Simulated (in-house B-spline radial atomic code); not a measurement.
# Cf⁹⁵⁺: excited configurations

Aim: the energies of several excited configurations of Cf⁹⁵⁺ above a reference configuration, each from its own self-consistent run.

The numbers are computed with in-house B-spline radial atomic code version 1 (Dirac-Hartree-Fock, average of configuration, Fermi nucleus, basis-set limit), except any that are marked as measured or tabulated.

## 1. The system

* element: californium (Z = 98)
* charge: +95
* electrons: 3
* configuration: [He] 2s1
* Hamiltonian: Dirac-Coulomb
* nucleus: Fermi, rms radius 5.843 fm

The outer shells:

[He] 2s1
```
[He] core
2s [↑ ]
```

The boxes draw the filling by Hund's rule, which heavy ions in jj coupling don't follow; these runs average over all states of the configuration.

Settings, as recorded:

```ini
Z = 98
electrons = 3.0
configuration = [He] 2s1
hamiltonian = dirac
method = hf
spin_polarised = False
nucleus = fermi
rms_radius = 5.843482606682491
mass_number = 251
atomic_mass = 251.079587171
speed_of_light = 137.035999084
```

From the earlier run of the reference: total energy -12617.085731 hartree. Levels, eight at most:

```csv
orbital,occupation,energy (eV),<r> (bohr)
1s1/2,2,-150631.2,0.01234
2s1/2,1,-38548.6,0.04925
```

## 2. Run with [He] 3d1

Changes to the settings of step 1:

```diff
@@ -2,3 +2,3 @@
 electrons = 3.0
-configuration = [He] 2s1
+configuration = [He] 3d1
 hamiltonian = dirac
```

Main fields of the result record, rounded:

```text
{
  "status": "converged",
  "scf [iteration, energy, orbital gradient]": [
    [1, -11721.6303121, 9.74],
    [2, -11725.7633537, 0.0288],
    [3, -11725.7633652, 0.0144],
    [4, -11725.7633681, 0.00724],
    [5, -11725.7633691, 2.15e-05],
    [6, -11725.7633691, 4.02e-08]
  ],
  "energy [hartree]": {"total": -11725.7633691, "kinetic": 16354.1271387, "nuclear": -28180.5722699, "coulomb": 178.930294402, "exact_exchange": -78.2485323172},
  "breit [hartree]": {"gaunt": 15.09278, "retardation": -0.003247401, "frequency_dependence": 0.003070559},
  "qed [hartree]": {"self_energy": 33.6825, "uehling": -9.819646, "wichmann_kroll": 0.5594704},
  "recoil [hartree]": 0.02561944,
  "total_with_corrections [hartree]": -11686.2228212,
  "orbitals [hartree, bohr; first row names the columns]": [
    ["name", "occ", "eps", "<r>"],
    ["1s1/2", 2.0, -5549.885, 0.012337],
    ["3d3/2", 0.4, -534.4769, 0.1021],
    ["3d5/2", 0.6, -519.20135, 0.10677]
  ],
  "sum_r [bohr^k]": {"-1": 287.7517, "1": 0.1295795, "2": 0.01309052},
  "energy_minus_base [hartree]": 891.322362,
  "energy_minus_base_with_corrections [hartree]": 887.456811
}
```

Run time: 0.15 s. Hardware: 1 thread, shared host.

energy_minus_base is the energy less that of the reference run.

## 3. Run with [He] 4s1

Changes to the settings of step 2:

```diff
@@ -2,3 +2,3 @@
 electrons = 3.0
-configuration = [He] 3d1
+configuration = [He] 4s1
 hamiltonian = dirac
```

Main fields:

```text
{
  "status": "converged",
  "scf [iteration, energy, orbital gradient]": [
    [1, -11524.0950202, 9.95],
    [2, -11528.2183508, 0.0148],
    [3, -11528.218352, 0.00743],
    [4, -11528.2183523, 0.00372],
    [5, -11528.2183524, 4.46e-06],
    [6, -11528.2183524, 1.41e-08]
  ],
  "energy [hartree]": {"total": -11528.2183524, "kinetic": 16231.8364172, "nuclear": -27851.468516, "coulomb": 170.033578862, "exact_exchange": -78.6198324461},
  "breit [hartree]": {"gaunt": 15.27446, "retardation": -0.02760152, "frequency_dependence": 0.004659248},
  "qed [hartree]": {"self_energy": 34.03171, "uehling": -9.925018, "wichmann_kroll": 0.5650446},
  "recoil [hartree]": 0.02518783,
  "total_with_corrections [hartree]": -11488.2699102,
  "orbitals [hartree, bohr; first row names the columns]": [
    ["name", "occ", "eps", "<r>"],
    ["1s1/2", 2.0, -5554.519, 0.012337],
    ["4s1/2", 1.0, -327.76656, 0.21784]
  ],
  "sum_r [bohr^k]": {"-1": 284.3958, "1": 0.2425106, "2": 0.05426983},
  "energy_minus_base [hartree]": 1088.86738,
  "energy_minus_base_with_corrections [hartree]": 1085.40972
}
```

Wall time 0.07 s (1 thread, shared host).

## 4. Run with [He] 6p1

Changes to the settings of step 3:

```diff
@@ -2,3 +2,3 @@
 electrons = 3.0
-configuration = [He] 4s1
+configuration = [He] 6p1
 hamiltonian = dirac
```

Main fields:

```text
{
  "status": "converged",
  "scf [iteration, energy, orbital gradient]": [
    [1, -11331.1385793, 9.73],
    [2, -11335.2706809, 0.0287],
    [3, -11335.2706926, 0.0144],
    [4, -11335.2706955, 0.00721],
    [5, -11335.2706965, 2.15e-05],
    [6, -11335.2706965, 4.05e-08]
  ],
  "energy [hartree]": {"total": -11335.2706965, "kinetic": 15951.7466528, "nuclear": -27371.0285681, "coulomb": 162.295416037, "exact_exchange": -78.2841972206},
  "breit [hartree]": {"gaunt": 15.14699, "retardation": -0.01542312, "frequency_dependence": -0.005826014},
  "qed [hartree]": {"self_energy": 33.67973, "uehling": -9.822209, "wichmann_kroll": 0.559651},
  "recoil [hartree]": 0.02470022,
  "total_with_corrections [hartree]": -11295.7030849,
  "orbitals [hartree, bohr; first row names the columns]": [
    ["name", "occ", "eps", "<r>"],
    ["1s1/2", 2.0, -5558.2203, 0.012337],
    ["6p1/2", 0.33333, -139.89584, 0.50236],
    ["6p3/2", 0.66667, -132.28043, 0.5321]
  ],
  "sum_r [bohr^k]": {"-1": 279.4911, "1": 0.5468592, "2": 0.3074262},
  "energy_minus_base [hartree]": 1281.81503,
  "energy_minus_base_with_corrections [hartree]": 1277.97655
}
```

Run time: 0.16 s. Hardware: 1 thread, shared host.

## 5. [He] 6d1

Changes to the settings of step 4:

```diff
@@ -2,3 +2,3 @@
 electrons = 3.0
-configuration = [He] 6p1
+configuration = [He] 6d1
 hamiltonian = dirac
```

Main fields:

```text
{
  "status": "converged",
  "scf [iteration, energy, orbital gradient]": [
    [1, -11327.3400151, 9.74],
    [2, -11331.4748947, 0.0288],
    [3, -11331.4749061, 0.0145],
    [4, -11331.4749089, 0.00725],
    [5, -11331.4749099, 2.13e-05],
    [6, -11331.4749099, 4.06e-08]
  ],
  "energy [hartree]": {"total": -11331.4749099, "kinetic": 15938.0726342, "nuclear": -27353.3692386, "coulomb": 162.060436488, "exact_exchange": -78.2387420314},
  "breit [hartree]": {"gaunt": 15.07902, "retardation": -0.0006532951, "frequency_dependence": 0.0006087583},
  "qed [hartree]": {"self_energy": 33.66373, "uehling": -9.81969, "wichmann_kroll": 0.5594692},
  "recoil [hartree]": 0.02475796,
  "total_with_corrections [hartree]": -11291.9676652,
  "orbitals [hartree, bohr; first row names the columns]": [
    ["name", "occ", "eps", "<r>"],
    ["1s1/2", 2.0, -5558.3151, 0.012337],
    ["6d3/2", 0.4, -132.18135, 0.51168],
    ["6d5/2", 0.6, -130.25095, 0.51993]
  ],
  "sum_r [bohr^k]": {"-1": 279.3109, "1": 0.5413005, "2": 0.302383},
  "energy_minus_base [hartree]": 1285.61082,
  "energy_minus_base_with_corrections [hartree]": 1281.71197
}
```

Wall time 0.16 s (1 thread, shared host).

## 6. Run with [He] 4d1

Changes to the settings of step 5:

```diff
@@ -2,3 +2,3 @@
 electrons = 3.0
-configuration = [He] 6d1
+configuration = [He] 4d1
 hamiltonian = dirac
```

Main fields:

```text
{
  "status": "converged",
  "scf [iteration, energy, orbital gradient]": [
    [1, -11492.2456119, 9.74],
    [2, -11496.3796526, 0.0288],
    [3, -11496.379664, 0.0145],
    [4, -11496.3796669, 0.00725],
    [5, -11496.3796679, 2.14e-05],
    [6, -11496.3796679, 4.08e-08]
  ],
  "energy [hartree]": {"total": -11496.3796679, "kinetic": 16113.3263534, "nuclear": -27700.603866, "coulomb": 169.141086892, "exact_exchange": -78.243242158},
  "breit [hartree]": {"gaunt": 15.08533, "retardation": -0.001865585, "frequency_dependence": 0.001750376},
  "qed [hartree]": {"self_energy": 33.67162, "uehling": -9.819671, "wichmann_kroll": 0.5594698},
  "recoil [hartree]": 0.02511826,
  "total_with_corrections [hartree]": -11456.8579246,
  "orbitals [hartree, bohr; first row names the columns]": [
    ["name", "occ", "eps", "<r>"],
    ["1s1/2", 2.0, -5554.777, 0.012337],
    ["4d3/2", 0.4, -299.83658, 0.20728],
    ["4d5/2", 0.6, -293.32206, 0.21301]
  ],
  "sum_r [bohr^k]": {"-1": 282.8541, "1": 0.2353905, "2": 0.05145873},
  "energy_minus_base [hartree]": 1120.70606,
  "energy_minus_base_with_corrections [hartree]": 1116.82171
}
```

It took 0.15 s on 1 thread, shared host.

## 7. All configurations in order

| net move | configuration | energy above the reference (eV) | with Breit, QED, recoil (eV) | largest <r> (bohr) |
| --- | --- | --- | --- | --- |
| 2s → 3d | [He] 3d1 | 24254.1 | 24148.9 | 0.107 |
| 2s → 4s | [He] 4s1 | 29629.6 | 29535.5 | 0.218 |
| 2s → 4d | [He] 4d1 | 30496.0 | 30390.3 | 0.213 |
| 2s → 6p | [He] 6p1 | 34880.0 | 34775.5 | 0.532 |
| 2s → 6d | [He] 6d1 | 34983.3 | 34877.2 | 0.520 |

Quantum defects of the promoted electron, δ = n − ζ/√(−2ε) with ζ = 96 and ε its orbital energy in hartree:

| promotion | δ |
| --- | --- |
| 2s → 3d | 0.038 |
| 2s → 4s | 0.250 |
| 2s → 4d | 0.054 |
| 2s → 6p | 0.154 |
| 2s → 6d | 0.070 |

What this shows: The energies run from 24254.1 eV (2s → 3d) to 34983.3 eV (2s → 6d). Of those tabulated, the defect is largest for 4s (0.25) and least for 3d (0.04); at this charge much of the defect is relativistic. These are averages over configurations, without correlation, not spectroscopic levels.
